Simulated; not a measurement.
# FeCo3: how settings move the results

Aim, for FeCo3: see how the k-point mesh shifted by half a step moves the results.

Computed with an electronic-structure code (DFT PBE, scalar-relativistic, plane waves, PAW, unless a step's input says otherwise).

1 further run of the same task is left out (set aside as unsound or not needed).

### 1 The starting structure

Symmetry: Pm-3m, No. 221, cubic system. The conventional cell has a = 3.536 Å, b = 3.536 Å, c = 3.536 Å, α = 90.00°, β = 90.00°, γ = 90.00°. Around Fe (site symmetry m-3m) lie 12 Co at 2.50 Å. Around Co (site symmetry 4/mmm) lie 4 Fe at 2.50 Å and 8 Co at 2.50 Å.

Coordinates:

```
CELL_PARAMETERS angstrom
3.53570 0.00000 0.00000
0.00000 3.53570 0.00000
0.00000 0.00000 3.53570
ATOMIC_POSITIONS crystal
Fe 0.00000 0.00000 0.00000
Co 0.50000 0.50000 0.00000
Co 0.50000 0.00000 0.50000
Co 0.00000 0.50000 0.50000
```

The structure comes from the Materials Project (structure only); it is used as listed.

### 2 The base input

input.yaml reads:

```yaml
crystal:
  lattice:
    - [3.53570262, 0.0, 0.0]
    - [0.0, 3.53570262, 0.0]
    - [0.0, 0.0, 3.53570262]
  atoms:
    - { symbol: Fe, position: [0.0, 0.0, 0.0], spin: 2.92 }
    - { symbol: Co, position: [0.5, 0.5, 0.0], spin: 1.9 }
    - { symbol: Co, position: [0.5, 0.0, 0.5], spin: 1.9 }
    - { symbol: Co, position: [0.0, 0.5, 0.5], spin: 1.9 }
basis:
  ecutwfc: 420
kpoints:
  mp_grid: { grid: [12, 12, 12] }
hamiltonian:
  xc: pbe
scf:
  occupations: { method: gaussian, width: 0.1 }
output:
  forces: true
  stress: true
  eigenvalues: true
  populations: true
  write_density: true
  write_potential: true
  elf: true
  volumetric_format: npy
magnetization:
  spin_polarized: true
```

It was run beforehand and gave: -4964.7224 eV/atom at zero smearing, pressure 1.57 GPa, largest force 0.000 eV/Å, no gap on the mesh, site moments Fe +2.61, Co +1.68 (×3) μB, in 14 SCF cycles and 29 s.

### 3 K-point mesh shifted by half a step set to 6×6×6

input.yaml reads:

```yaml
crystal:
  lattice:
    - [3.53570262, 0.0, 0.0]
    - [0.0, 3.53570262, 0.0]
    - [0.0, 0.0, 3.53570262]
  atoms:
    - { symbol: Fe, position: [0.0, 0.0, 0.0], spin: 2.88 }
    - { symbol: Co, position: [0.5, 0.5, 0.0], spin: 1.85 }
    - { symbol: Co, position: [0.5, 0.0, 0.5], spin: 1.85 }
    - { symbol: Co, position: [0.0, 0.5, 0.5], spin: 1.85 }
basis:
  ecutwfc: 420
kpoints:
  mp_grid: { grid: [6, 6, 6], shift: [0.5, 0.5, 0.5] }
hamiltonian:
  xc: pbe
scf:
  occupations: { method: gaussian, width: 0.1 }
output:
  forces: true
  stress: true
  eigenvalues: true
  populations: true
magnetization:
  spin_polarized: true
```

Launch:

```sh
dft run input.yaml --threads 1 --pin off --max-ram 2560MiB --backend cpu --events-out ev --progress --plain --runs-dir out
```

The log of the run, shortened:

```text
Warning: RAYON_NUM_THREADS=1 ignored (pool sized by the plan → 1); use --threads N
[...]
Pseudopotentials: kind: paw
Pseudopotential: Fe, paw, valence charge 16, recommended cutoff 420 eV (normal), Fe.paw
Pseudopotential: Co, paw, valence charge 17, recommended cutoff 420 eV (normal), Co.paw
Functional definition: PBE
[...]
Crystal: 4 atoms, lattice volume = 44.201 Å³
Basis set: ecut = 420 eV, 847 PW (Γ), exchange–correlation on 48×48×48 points (8 copies of the dense FFT grid, shifted against one another)
Bands: 46, of which v1, the nominal top of the filled ones, is band 34 counted from 1 (33 counted from 0)
Symmetry: 48 space group operations
Space group: Pm-3m (ITA 221), of the structure as read, at distance tolerance 3.5e-5 Å
Magnetic group: BNS 221.92 (UNI 1594), of the structure as read, at distance tolerance 3.5e-5 Å
k-points: 10 of 216
[...]
Starting moments: Σ|m| = 8.43 μB on 4 of 4 sites
[...]
SCF iter   1: F=—  HF=-19857.838864 eV  |F-HF|=—  |Δ(HF+E_count)|=         —  Δρ=8.40e-2 (↑5.51e-2 ↓8.40e-2)  dr2=4.60e0  dr2_m=2.84e-1  M=7.519 μB ∫|m|=7.711 μB  β_m=0.30  ethr=3.10e-3  ⟨swp⟩=5.5  Hψ=2938  notcnv=0  defer=22
[...]
spin=Collinear: Kerker preconditioning applied to the charge; magnetization (m = ρ↑ − ρ↓) channel mixes plain (no charge-response kernel on spin).
[...]
SCF iter  14: F=-19858.893945 eV  HF=-19858.893945 eV  |F-HF|=1.27e-8  |Δ(HF+E_count)|=   1.74e-9  Δρ=4.26e-6 (↑1.59e-6 ↓4.26e-6)  dr2=1.43e-8  dr2_m=1.18e-9  M=7.389 μB ∫|m|=7.974 μB  ethr=2.36e-11  ⟨swp⟩=7.0  Hψ=3654  notcnv=0
[...]
SCF converged after 14 iterations
Magnetization: 7.3889 μB (37.1944 up, 29.8056 down)
Absolute magnetization: 7.9760 μB (∫|ρ↑−ρ↓|, with the PAW one-centre terms)
Spin contamination: 0.1333 ħ² per cell (⟨S²⟩ above its minimum at these occupations)
Per-site moments (μB) at R_I (Å): [(2.6070862212583945, 1.0312992107801802), (1.6780036141558459, 1.0312992107801802), (1.6780036141558452, 1.0312992107801802), (1.6780036141558452, 1.0312992107801802)]
Free energy (F): -19858.893945 eV
[...]
E sigma→0 (E₀):  -19858.881802 eV
Entropy (-TS):   -0.024288 eV (-6.072 meV/atom)
Fermi energy:    18.589348 eV
[...]
--- Forces (eV/Å), atoms counted from 1 ---
  atom   1  Fe    -0.00000000     0.00000000     0.00000000
  atom   2  Co    -0.00000000     0.00000000     0.00000000
  atom   3  Co     0.00000000    -0.00000000     0.00000000
  atom   4  Co     0.00000000     0.00000000     0.00000000
[...]
--- Stress (GPa, compression-positive) ---
        1.589349      -0.000000       0.000000
       -0.000000       1.589349       0.000000
        0.000000       0.000000       1.589349
  P = ⅓ Tr σ = 1.5893 GPa (15.893 kbar)
--- Band table (eV; the first three rows and the last of 20) ---
[...]
--- Löwdin populations: 4 sites ---
  site symbol       q [e]    m [muB]
     0     Fe     15.7885     2.6516
     1     Co     16.7705     1.6697
     2     Co     16.7705     1.6697
     3     Co     16.7705     1.6697
  spilling = 0.013432 (of n_electrons = 67.000000)
```

It took 4.7 s on 1 thread of Arm Neoverse V2, shared host; peak memory 0.38 GiB.

This run gives -4964.7205 eV/atom at zero smearing, pressure 1.59 GPa and no gap on the mesh. Site moments in spheres: Fe +2.61, Co +1.68 (×3) μB; cell moment 7.39 μB.

### 4 K-point mesh shifted by half a step: 8×8×8

input.yaml, as its differences from that of step 3:

```diff
@@ -13,3 +13,3 @@
 kpoints:
-  mp_grid: { grid: [6, 6, 6], shift: [0.5, 0.5, 0.5] }
+  mp_grid: { grid: [8, 8, 8], shift: [0.5, 0.5, 0.5] }
 hamiltonian:
```

Launch:

```sh
dft run input.yaml --threads 1 --pin off --max-ram 2560MiB --backend cpu --events-out ev --progress --plain --runs-dir out
```

The log of the run:

```text
Warning: RAYON_NUM_THREADS=1 ignored (pool sized by the plan → 1); use --threads N
Engine: dft, aarch64-unknown-linux-gnu
Pseudopotentials: kind: paw
Pseudopotential: Fe, paw, valence charge 16, recommended cutoff 420 eV (normal), Fe.paw
Pseudopotential: Co, paw, valence charge 17, recommended cutoff 420 eV (normal), Co.paw
Functional definition: PBE
  parameter kappa = 0.804
  parameter beta = 0.06672455060314922
  exchange = pbe_x(kappa = kappa, mu = beta*pi^2/3)
  correlation = pbe_c(beta = beta)
Crystal: 4 atoms, lattice volume = 44.201 Å³
Basis set: ecut = 420 eV, 847 PW (Γ), exchange–correlation on 48×48×48 points (8 copies of the dense FFT grid, shifted against one another)
Bands: 46, of which v1, the nominal top of the filled ones, is band 34 counted from 1 (33 counted from 0)
Symmetry: 48 space group operations
Space group: Pm-3m (ITA 221), of the structure as read, at distance tolerance 3.5e-5 Å
Magnetic group: BNS 221.92 (UNI 1594), of the structure as read, at distance tolerance 3.5e-5 Å
k-points: 20 of 512
Non-local potential: Fe, projectors of the file, l = 0: 3, l = 1: 2, l = 2: 3, l = 3: 1
Non-local potential: Co, projectors of the file, l = 0: 3, l = 1: 2, l = 2: 3, l = 3: 1
PAW form: soft (Blöchl's): semilocal exchange-correlation on the pseudo side does not see the compensation charge
PAW one-centre angular grid: Fe, 590 points (default); XC on 64 Gauss nodes
PAW one-centre angular grid: Co, 590 points (default); XC on 64 Gauss nodes
Initial density: superposition of atomic densities (chi_scale 0.1, normalization cell)
Starting moments: Σ|m| = 8.43 μB on 4 of 4 sites
Initial wavefunctions: pseudopotential atomic-orbital guess
Functional: x = pbe(κ = 0.804, μ = 0.2195149727645171), c = pbe(β = 0.06672455060314922)
SCF iter   1: F=—  HF=-19857.878859 eV  |F-HF|=—  |Δ(HF+E_count)|=         —  Δρ=7.61e-2 (↑6.53e-2 ↓7.61e-2)  dr2=4.72e0  dr2_m=2.29e-1  M=7.208 μB ∫|m|=7.438 μB  β_m=0.30  ethr=3.10e-3  ⟨swp⟩=5.7  Hψ=5915  notcnv=0  defer=37
Mixer restart at iter 1: flushing history
preconditioner: auto → Kerker (q_TF=auto, 2.924 Å⁻¹)  [metal: Δε(μ)=0.027 eV  Ē_g=8.732 eV  σ=0.100 eV  W_gap=0.15  n_scr=18 (ndim 8)  ℏωp=33.0 eV  f_vac=0.000  D(μ)=4.71/eV (n_scr^D=80)]
spin=Collinear: Kerker preconditioning applied to the charge; magnetization (m = ρ↑ − ρ↓) channel mixes plain (no charge-response kernel on spin).
SCF iter   2: F=—  HF=-19856.372076 eV  |F-HF|=—  |Δ(HF+E_count)|=    1.51e0  Δρ=3.69e-2 (↑1.40e-2 ↓3.69e-2)  dr2=3.40e-1  dr2_m=2.10e-1  M=7.582 μB ∫|m|=7.887 μB  β_m=0.35  ethr=3.10e-3  ⟨swp⟩=2.3  Hψ=2970  notcnv=0  defer=180
SCF iter   3: F=—  HF=-19857.394430 eV  |F-HF|=—  |Δ(HF+E_count)|=    1.02e0  Δρ=1.72e-2 (↑1.72e-2 ↓1.44e-2)  dr2=4.25e-2  dr2_m=7.40e-2  M=7.466 μB ∫|m|=7.863 μB  β_m=0.53  ethr=5.07e-4  ⟨swp⟩=2.0  Hψ=2186  notcnv=0  defer=180
SCF iter   4: F=—  HF=-19858.493981 eV  |F-HF|=—  |Δ(HF+E_count)|=    1.10e0  Δρ=1.65e-2 (↑1.65e-2 ↓9.93e-3)  dr2=1.21e-1  dr2_m=2.44e-2  M=7.349 μB ∫|m|=7.836 μB  β_m=0.77  ethr=6.34e-5  ⟨swp⟩=2.1  Hψ=3283  notcnv=0  defer=180
SCF iter   5: F=—  HF=-19858.899691 eV  |F-HF|=—  |Δ(HF+E_count)|=   4.06e-1  Δρ=1.23e-2 (↑1.23e-2 ↓2.92e-3)  dr2=6.07e-2  dr2_m=1.03e-2  M=7.309 μB ∫|m|=7.858 μB  β_m=0.73  ethr=6.34e-5  ⟨swp⟩=2.0  Hψ=3596  notcnv=0  defer=180
SCF iter   6: F=—  HF=-19858.907895 eV  |F-HF|=—  |Δ(HF+E_count)|=   8.20e-3  Δρ=6.48e-3 (↑6.48e-3 ↓2.52e-3)  dr2=1.64e-2  dr2_m=4.58e-3  M=7.301 μB ∫|m|=7.856 μB  β_m=0.73  ethr=6.34e-5  ⟨swp⟩=2.0  Hψ=3170  notcnv=0  defer=180
SCF iter   7: F=—  HF=-19858.909314 eV  |F-HF|=—  |Δ(HF+E_count)|=   1.42e-3  Δρ=2.22e-3 (↑1.72e-3 ↓2.22e-3)  dr2=1.48e-3  dr2_m=1.13e-3  M=7.300 μB ∫|m|=7.866 μB  β_m=0.79  ethr=2.45e-5  ⟨swp⟩=2.0  Hψ=2622  notcnv=0  defer=180
SCF iter   8: F=—  HF=-19858.909438 eV  |F-HF|=—  |Δ(HF+E_count)|=   1.24e-4  Δρ=4.17e-4 (↑4.17e-4 ↓3.49e-4)  dr2=2.15e-4  dr2_m=2.00e-6  M=7.301 μB ∫|m|=7.872 μB  β_m=0.89  ethr=2.20e-6  ⟨swp⟩=2.0  Hψ=2450  notcnv=0  defer=180
SCF iter   9: F=—  HF=-19858.909425 eV  |F-HF|=—  |Δ(HF+E_count)|=   1.30e-5  Δρ=4.02e-4 (↑1.38e-4 ↓4.02e-4)  dr2=7.47e-5  dr2_m=1.20e-5  M=7.300 μB ∫|m|=7.871 μB  β_m=0.93  ethr=3.21e-7  ⟨swp⟩=2.0  Hψ=2420  notcnv=0  defer=180
SCF iter  10: F=—  HF=-19858.909431 eV  |F-HF|=—  |Δ(HF+E_count)|=   6.13e-6  Δρ=1.64e-4 (↑1.19e-4 ↓1.64e-4)  dr2=2.21e-5  dr2_m=1.23e-6  M=7.300 μB ∫|m|=7.872 μB  β_m=0.97  ethr=1.12e-7  ⟨swp⟩=2.5  Hψ=2400  notcnv=0  defer=180
SCF iter  11: F=—  HF=-19858.909433 eV  |F-HF|=—  |Δ(HF+E_count)|=   1.66e-6  Δρ=1.58e-5 (↑7.76e-6 ↓1.58e-5)  dr2=9.95e-8  dr2_m=2.04e-8  M=7.300 μB ∫|m|=7.872 μB  β_m=0.98  ethr=3.30e-8  ⟨swp⟩=2.1  Hψ=2539  notcnv=0  defer=180
SCF iter  12: F=-19858.909433 eV  HF=-19858.909433 eV  |F-HF|=4.42e-8  |Δ(HF+E_count)|=   4.91e-8  Δρ=1.06e-5 (↑3.36e-6 ↓1.06e-5)  dr2=6.02e-8  dr2_m=6.82e-9  M=7.300 μB ∫|m|=7.872 μB  ethr=1.48e-10  ⟨swp⟩=7.0  Hψ=7740  notcnv=0
SCF 1 converged in 12 iterations: F = -19858.909433 eV  dr2 = 6.02e-8
SCF converged after 12 iterations
Magnetization: 7.3002 μB (37.1501 up, 29.8499 down)
Absolute magnetization: 7.8737 μB (∫|ρ↑−ρ↓|, with the PAW one-centre terms)
Spin contamination: 0.1288 ħ² per cell (⟨S²⟩ above its minimum at these occupations)
Per-site moments (μB) at R_I (Å): [(2.591853954492248, 1.0312992107801802), (1.6515437505951762, 1.0312992107801802), (1.6515437505951756, 1.0312992107801802), (1.6515437505951733, 1.0312992107801802)]
Free energy (F): -19858.909433 eV
Harris-Foulkes:  -19858.909433 eV  (|F-HF|=4.42e-8)
Internal energy: -19858.891265 eV  (E = F + TS)
E sigma→0 (E₀):  -19858.900349 eV
Entropy (-TS):   -0.018168 eV (-4.542 meV/atom)
Fermi energy:    18.587322 eV
--- Per-component energies (eV) ---
  E_band       = -950.912697
  E_kinetic    = 1710.671982
  E_local      = -10616.085861  (includes V_loc(G=0)·N_el)
  E_nonlocal   = 1582.476193
  E_hartree    = 4452.518271
  E_xc         = -594.653597
  E_vxc        = -767.018054  (∫ρ·V_xc dr)
  E_paw        = -5912.772121  (= ΣΔE_a)
  E_vpaw       = -1766.004024  (= ΣTr[D̂ρ^β])
  E_aug_tail   = 0.001042  (compensation charges beyond the density's cutoff)
  E_ewald      = -10481.047173
  E_smearing   = -0.018168  (= −TS)
  E_closure    = 0.000000  (closes the sum)
  Σ components = -19858.909433   (vs F -19858.909433, Δ=0.00e0)
--- Forces (eV/Å), atoms counted from 1 ---
  atom   1  Fe    -0.00000000     0.00000000    -0.00000000
  atom   2  Co     0.00000000    -0.00000000     0.00000000
  atom   3  Co     0.00000000    -0.00000000    -0.00000000
  atom   4  Co     0.00000000    -0.00000000    -0.00000000
  max |Σ_I F_I| component: 1.84e-28 eV/Å
--- Stress (GPa, compression-positive) ---
        0.986065       0.000000       0.000000
       -0.000000       0.986065       0.000000
        0.000000       0.000000       0.986065
  P = ⅓ Tr σ = 0.9861 GPa (9.861 kbar)
--- Band table (eV; the first three rows and the last of 40) ---
  k-point 0 ↑: bands = ["-77.4282", "-77.3794", "-77.3794", "-69.7922", "-40.7871", "-40.7790", "-40.7790", "-40.6132", "-40.6132", "-40.6081", "-40.5792", "-40.5726", "-40.5726", "-35.8329", "-35.8324", "-35.8324", "9.7867", "13.3587", "13.3587", "13.4897", "14.0811", "14.0811", "14.0850", "15.9608", "16.0439", "16.0439", "16.9985", "16.9985", "17.7074", "17.7847", "17.7847", "17.9091", "17.9091", "18.0648", "18.1147", "18.2902", "18.2902", "21.1288", "21.1288", "21.1516", "28.4604", "28.4604", "28.5722", "32.2722", "32.2722", "32.5130"]
  k-point 1 ↑: bands = ["-77.4249", "-77.3826", "-77.3793", "-69.7922", "-40.7844", "-40.7714", "-40.7611", "-40.6202", "-40.6167", "-40.6051", "-40.5930", "-40.5765", "-40.5764", "-35.8349", "-35.8330", "-35.8328", "10.1907", "13.4534", "13.5687", "13.6749", "14.2131", "14.2359", "14.2405", "15.8140", "16.1549", "16.1589", "16.8617", "17.0668", "17.2255", "17.2321", "17.5533", "17.6156", "17.6615", "17.6762", "18.0400", "18.1259", "18.3024", "19.6476", "22.1568", "22.1645", "28.5550", "28.6045", "30.5326", "30.6421", "30.6714", "32.8561"]
  k-point 2 ↑: bands = ["-77.4190", "-77.3883", "-77.3793", "-69.7922", "-40.7745", "-40.7592", "-40.7362", "-40.6299", "-40.6298", "-40.6071", "-40.6031", "-40.5847", "-40.5815", "-35.8377", "-35.8337", "-35.8334", "10.9599", "13.4377", "13.9164", "14.0198", "14.4618", "14.5431", "14.5503", "15.5311", "16.3349", "16.3636", "16.3903", "16.4052", "16.6886", "17.0271", "17.1907", "17.2460", "17.3012", "17.4226", "17.8032", "18.1037", "18.2114", "18.3049", "23.5788", "23.5810", "28.3898", "28.4090", "29.1252", "29.2472", "31.6368", "31.9014"]
  k-point 19 ↓: bands = ["-75.3709", "-75.3688", "-75.3688", "-66.7579", "-38.8829", "-38.7671", "-38.7666", "-38.7666", "-38.6121", "-38.6121", "-38.5813", "-38.5813", "-38.5807", "-32.8741", "-32.8736", "-32.8736", "14.2823", "14.4890", "14.4890", "14.5523", "17.4831", "17.4852", "17.4852", "17.6277", "17.7177", "17.7177", "17.8646", "17.8727", "17.8727", "18.0208", "18.0208", "18.1214", "19.8304", "19.9565", "19.9565", "20.2498", "20.2498", "20.5908", "20.5908", "20.6010", "25.9749", "25.9749", "26.1451", "26.7144", "38.9911", "38.9911"]
--- Löwdin populations: 4 sites ---
  site symbol       q [e]    m [muB]
     0     Fe     15.7893     2.6346
     1     Co     16.7713     1.6429
     2     Co     16.7713     1.6429
     3     Co     16.7713     1.6429
  spilling = 0.013384 (of n_electrons = 67.000000)
```

Run time: 7.4 s. Hardware: 1 thread of Arm Neoverse V2, shared host; peak memory 0.42 GiB.

This run gives -4964.7251 eV/atom at zero smearing, pressure 0.99 GPa and no gap on the mesh. Site moments in spheres: Fe +2.59, Co +1.65 (×3) μB; cell moment 7.30 μB.

(Part 1 of 2 ends here.)
